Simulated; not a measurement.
# CH6B2Si: a spread of methods and bases

Aim: run CH6B2Si under a spread of inputs, and see what each costs and gives.

Method: the settings change from run to run; program: unnamed code, Gaussian basis.

### Step 1. The relaxed structure

An earlier PBE0-D4 in a triple-zeta def2 set relaxation fixed the geometry.

10 atoms, charge 0, spin multiplicity 1.

Atoms are counted from 1 here; the program's logs count them from 0.

Bond lengths: C1–B2 1.528 Å, C1–H5 1.094 Å, C1–H6 1.094 Å, C1–H7 1.094 Å, B2–B3 1.520 Å, B2–Si4 2.367 Å, B3–Si4 1.881 Å, B3–H8 1.185 Å, Si4–H9 1.486 Å, Si4–H10 1.489 Å. Angles: B2–C1–H5 111.3°, B2–C1–H6 110.8°, B2–C1–H7 110.9°, H5–C1–H6 107.7°, H5–C1–H7 107.8°, H6–C1–H7 108.2°, C1–B2–B3 173.5°, C1–B2–Si4 120.9°, B3–B2–Si4 52.6°, B2–B3–Si4 87.5°, B2–B3–H8 150.2°, Si4–B3–H8 122.3°, B2–Si4–B3 39.9°, B2–Si4–H9 86.1°, B2–Si4–H10 165.4°, B3–Si4–H9 126.0°, B3–Si4–H10 125.5°, H9–Si4–H10 108.6°.

### Step 2. PBE-QIDH/STO-3G

This run has density fitting with cc-pVTZ-jkfit, the search for lower states set to off.

File in.yaml:

```yaml
crystal:
  periodic: [false, false, false]
  atoms:
    - {symbol: C, position_ang: [-1.269885, 0.749670, -0.885936]}
    - {symbol: B, position_ang: [-0.430664, -0.449623, -0.447586]}
    - {symbol: B, position_ang: [0.495986, -1.531298, 0.083631]}
    - {symbol: Si, position_ang: [1.367471, -0.186576, 1.068495]}
    - {symbol: H, position_ang: [-0.907217, 1.675891, -0.431181]}
    - {symbol: H, position_ang: [-1.230792, 0.874550, -1.972448]}
    - {symbol: H, position_ang: [-2.316623, 0.621949, -0.593568]}
    - {symbol: H, position_ang: [0.829540, -2.667487, 0.130155]}
    - {symbol: H, position_ang: [1.018299, 1.258163, 1.072451]}
    - {symbol: H, position_ang: [2.526983, -0.396438, 1.978985]}
basis:
  gaussian: {orbitals: STO-3G, fitting: {mean_field: cc-pVTZ-jkfit}}
hamiltonian: {xc: {name: PBE-QIDH}}
scf: {lower_state_search: off}
```

The run is started by

```console
> dft run in.yaml --threads 2 --pin off --events-out ev --progress --plain --max-ram 4352MiB
```

The program printed:

```text
Functional definition: PBE-QIDH
  name "PBE-QIDH"
  cite "Brémond, Sancho-García, Pérez-Jiménez & Adamo, J. Chem. Phys. 141, 031101 (2014) doi:10.1063/1.4890314"
  cite "Perdew, Burke & Ernzerhof, Phys. Rev. Lett. 77, 3865 (1996) doi:10.1103/PhysRevLett.77.3865"
  parameter a = 3^(-1/3)
  parameter c = 1/3
  exchange = (1 - a)*pbe_x + a*exact_x
  correlation = (1 - c)*pbe_c + c*(mp2_os + mp2_ss)
these checks for a lower state are left out or cut short: stability, starts, cluster_reference, orbital_swaps, neighbouring_geometries, increment
538 factors; integrals over basis functions are off by at most 8.5e-4 eV
mean field evaluation 1: about -10225.4891 eV, gradient 1.7e1 eV
mean field evaluation 2: about -10225.4894 eV, gradient 1.7e1 eV
mean field evaluation 4: about -10226.7105 eV, gradient 2.1e0 eV
mean field evaluation 8: about -10226.7322 eV, gradient 3.5e-2 eV
mean field evaluation 16: about -10226.7322 eV, gradient 1.2e-6 eV
mean field -10226.73220707 eV, -375.8254766818 hartree, gradient 1.2e-6 eV, S^2 0.000000; 0 other end points of the search recorded, 0 dependent functions left out
8 core orbitals not correlated: weight in the atoms' cores, before any rotation towards them, 0.999 or more for the frozen orbitals, at most 0.000 for the correlated occupied ones
reference -10226.73221421 eV, -375.8254769442 hartree; 10, 10 occupied and 12, 12 virtual orbitals, 538 factors
second order -6.35969678 eV of doubles, -0.00000000 eV of singles
Total energy: -10228.85211314 eV, -375.9033817929 hartree
Checks for a lower state left out: stability, starts, cluster_reference, orbital_swaps, neighbouring_geometries, increment
```

It took 0.35 s on 2 threads of Arm Neoverse V2, shared host.

### Step 3. HSE06/6-31G

Set apart from the defaults: high accuracy.

in.yaml: that of step 2 with these lines changed.

```diff
@@ -14,4 +14,5 @@
 basis:
-  gaussian: {orbitals: STO-3G, fitting: {mean_field: cc-pVTZ-jkfit}}
-hamiltonian: {xc: {name: PBE-QIDH}}
-scf: {lower_state_search: off}
+  gaussian: {orbitals: 6-31G}
+hamiltonian: {xc: {name: HSE06}}
+accuracy: high
+output: {forces: true}
```

Launched as before.

The program printed, cut to the lines that bear on the results:

```text
Functional definition: HSE06
  name "HSE06"
  cite "Heyd, Scuseria & Ernzerhof, J. Chem. Phys. 118, 8207 (2003) doi:10.1063/1.1564060"
  cite "Krukau, Vydrov, Izmaylov & Scuseria, J. Chem. Phys. 125, 224106 (2006) doi:10.1063/1.2404663"
  cite "Heyd & Scuseria, J. Chem. Phys. 120, 7274 (2004) doi:10.1063/1.1668634"
  cite "Ernzerhof & Perdew, J. Chem. Phys. 109, 3313 (1998) doi:10.1063/1.476928"
  cite "Perdew, Burke & Ernzerhof, Phys. Rev. Lett. 77, 3865 (1996) doi:10.1103/PhysRevLett.77.3865"
  parent pbe
[...]
  # The whole range is PBE's own exchange, as in plane waves. The composition of these papers is wPBEh.
[...]
1345 factors; integrals over basis functions are off by at most 3.6e-9 eV
125 factors; integrals over basis functions are off by at most 7.1e-10 eV
[...]
Atom 0 at    -1.269885     0.749670    -0.885936 Å, force    -0.001998     0.075449     0.007828 eV/Å
Atom 1 at    -0.430664    -0.449623    -0.447586 Å, force    -0.334096    -0.039864    -0.277156 eV/Å
Atom 2 at     0.495986    -1.531298     0.083631 Å, force     0.016392    -0.609281    -0.108663 eV/Å
Atom 3 at     1.367471    -0.186576     1.068495 Å, force     0.364753     0.121576     0.323020 eV/Å
Atom 4 at    -0.907217     1.675891    -0.431181 Å, force    -0.019001     0.130264     0.010015 eV/Å
Atom 5 at    -1.230792     0.874550    -1.972448 Å, force    -0.014180     0.021727    -0.102924 eV/Å
Atom 6 at    -2.316623     0.621949    -0.593568 Å, force    -0.105019    -0.000537     0.013985 eV/Å
Atom 7 at     0.829540    -2.667487     0.130155 Å, force    -0.036541     0.025552    -0.026462 eV/Å
Atom 8 at     1.018299     1.258163     1.072451 Å, force    -0.080800     0.331262    -0.000231 eV/Å
Atom 9 at     2.526983    -0.396438     1.978985 Å, force     0.210492    -0.056149     0.160590 eV/Å
Dipole moment:    -0.235965     0.399192    -0.109785 e Å
```

Wall time 3.3 s (2 threads of Arm Neoverse V2, shared host).

Largest force 0.619 eV/Å, dipole 2.29 D.

### Step 4. wB97X-V/def2-TZVPP

This run has coordinates scaled by 1.05, relativity set to scalar.

File in.yaml:

```yaml
crystal:
  periodic: [false, false, false]
  atoms:
    - {symbol: C, position_ang: [-1.333380, 0.787154, -0.930233]}
    - {symbol: B, position_ang: [-0.452197, -0.472104, -0.469965]}
    - {symbol: B, position_ang: [0.520786, -1.607863, 0.087813]}
    - {symbol: Si, position_ang: [1.435844, -0.195905, 1.121919]}
    - {symbol: H, position_ang: [-0.952578, 1.759685, -0.452740]}
    - {symbol: H, position_ang: [-1.292332, 0.918278, -2.071070]}
    - {symbol: H, position_ang: [-2.432454, 0.653046, -0.623247]}
    - {symbol: H, position_ang: [0.871017, -2.800862, 0.136663]}
    - {symbol: H, position_ang: [1.069214, 1.321072, 1.126074]}
    - {symbol: H, position_ang: [2.653333, -0.416260, 2.077935]}
basis:
  gaussian: {orbitals: def2-TZVPP}
hamiltonian: {xc: {name: wB97X-V}, pseudopotentials: {relativity: scalar}}
output: {forces: true}
```

The command is unchanged.

The program printed, cut to the lines that bear on the results:

```text
Functional definition: wB97X-V
  name "wB97X-V"
  cite "Mardirossian & Head-Gordon, Phys. Chem. Chem. Phys. 16, 9904 (2014) doi:10.1039/C3CP54374A"
  cite "Becke, J. Chem. Phys. 107, 8554 (1997) doi:10.1063/1.475007"
  cite "Vydrov & Van Voorhis, J. Chem. Phys. 133, 244103 (2010) doi:10.1063/1.3521275"
[...]
      + integral(e_c_pw_opposite_spin*poly(b97_u_opposite, cos0, cos1)) + vv10(b, c)
1163 factors; their error is unknown
309 factors; integrals over basis functions are off by at most 1.4e-5 eV
[...]
mean field -10376.84040064 eV, -381.3418510486 hartree, gradient 6.4e-5 eV, S^2 0.000000; 0 other end points of the search recorded, 0 dependent functions left out
[...]
reference -10376.84039834 eV, -381.3418509641 hartree; 18, 18 occupied and 201, 201 virtual orbitals, 1163 factors
Total energy: -10376.84039834 eV, -381.3418509641 hartree
Relativity: scalar
Atom 0 at    -1.333380     0.787154    -0.930233 Å, force    -0.084444     0.128740    -0.047686 eV/Å
Atom 1 at    -0.452197    -0.472104    -0.469965 Å, force     0.392649    -0.085567     0.302692 eV/Å
Atom 2 at     0.520786    -1.607863     0.087813 Å, force     0.014448     1.298033     0.287317 eV/Å
Atom 3 at     1.435844    -0.195905     1.121919 Å, force    -0.234765    -0.161562    -0.221232 eV/Å
Atom 4 at    -0.952578     1.759685    -0.452740 Å, force    -0.491787    -1.383482    -0.639520 eV/Å
Atom 5 at    -1.292332     0.918278    -2.071070 Å, force    -0.033532    -0.207312     1.599032 eV/Å
Atom 6 at    -2.432454     0.653046    -0.623247 Å, force     1.551864     0.159610    -0.412767 eV/Å
Atom 7 at     0.871017    -2.800862     0.136663 Å, force    -0.421905     1.244329    -0.097632 eV/Å
Atom 8 at     1.069214     1.321072     1.126074 Å, force     0.279728    -1.190506    -0.010779 eV/Å
Atom 9 at     2.653333    -0.416260     2.077935 Å, force    -0.972255     0.197717    -0.759425 eV/Å
Dipole moment:    -0.181544     0.401177    -0.065102 e Å
```

It took 11 s on 2 threads of Arm Neoverse V2, shared host; peak memory 0.62 GiB.

Largest force 1.614 eV/Å, dipole 2.14 D.

### Step 5. RPBE/x2c-TZVPPall

This run has unrestricted orbitals, high accuracy.

File in.yaml:

```yaml
crystal:
  periodic: [false, false, false]
  atoms:
    - {symbol: C, position_ang: [-1.269885, 0.749670, -0.885936]}
    - {symbol: B, position_ang: [-0.430664, -0.449623, -0.447586]}
    - {symbol: B, position_ang: [0.495986, -1.531298, 0.083631]}
    - {symbol: Si, position_ang: [1.367471, -0.186576, 1.068495]}
    - {symbol: H, position_ang: [-0.907217, 1.675891, -0.431181]}
    - {symbol: H, position_ang: [-1.230792, 0.874550, -1.972448]}
    - {symbol: H, position_ang: [-2.316623, 0.621949, -0.593568]}
    - {symbol: H, position_ang: [0.829540, -2.667487, 0.130155]}
    - {symbol: H, position_ang: [1.018299, 1.258163, 1.072451]}
    - {symbol: H, position_ang: [2.526983, -0.396438, 1.978985]}
basis:
  gaussian: {orbitals: x2c-TZVPPall}
magnetization: {spin_polarized: true, initial_magnetization: 0}
hamiltonian: {xc: {name: RPBE}}
accuracy: high
output: {forces: true}
```

Same command.

The program printed, cut to the lines that bear on the results:

```text
Functional definition: RPBE
  name "RPBE"
  cite "Hammer, Hansen & Nørskov, Phys. Rev. B 59, 7413 (1999) doi:10.1103/PhysRevB.59.7413"
  cite "Perdew, Burke & Ernzerhof, Phys. Rev. Lett. 77, 3865 (1996) doi:10.1103/PhysRevLett.77.3865"
[...]
3806 factors; integrals over basis functions are off by at most 2.7e-8 eV
[...]
mean field -10381.12936444 eV, -381.4994675609 hartree, gradient 1.7e-8 eV, S^2 0.000000; 1 other end points of the search recorded, 0 dependent functions left out
[...]
reference -10381.12936853 eV, -381.4994677114 hartree; 18, 18 occupied and 201, 201 virtual orbitals, 3806 factors
Total energy: -10381.12936853 eV, -381.4994677114 hartree
Relativity: scalar
Atom 0 at    -1.269885     0.749670    -0.885936 Å, force    -0.029896     0.034097    -0.019824 eV/Å
Atom 1 at    -0.430664    -0.449623    -0.447586 Å, force    -0.005914    -0.033480    -0.010151 eV/Å
Atom 2 at     0.495986    -1.531298     0.083631 Å, force    -0.011161    -0.340663    -0.077946 eV/Å
Atom 3 at     1.367471    -0.186576     1.068495 Å, force     0.048242     0.080732     0.056912 eV/Å
Atom 4 at    -0.907217     1.675891    -0.431181 Å, force     0.047545     0.223835     0.078834 eV/Å
Atom 5 at    -1.230792     0.874550    -1.972448 Å, force    -0.010695     0.048063    -0.255026 eV/Å
Atom 6 at    -2.316623     0.621949    -0.593568 Å, force    -0.253529    -0.009739     0.053936 eV/Å
Atom 7 at     0.829540    -2.667487     0.130155 Å, force     0.057876    -0.164901     0.013123 eV/Å
Atom 8 at     1.018299     1.258163     1.072451 Å, force    -0.009630     0.183870     0.028401 eV/Å
Atom 9 at     2.526983    -0.396438     1.978985 Å, force     0.167160    -0.021814     0.131741 eV/Å
Dipole moment:    -0.164540     0.376536    -0.056495 e Å
```

Run time: 23 s. Hardware: 2 threads of Arm Neoverse V2, shared host; peak memory 1.2 GiB.

Largest force 0.350 eV/Å, dipole 1.99 D, ⟨S²⟩ 0.000.

(Continued in part 2 of 2.)
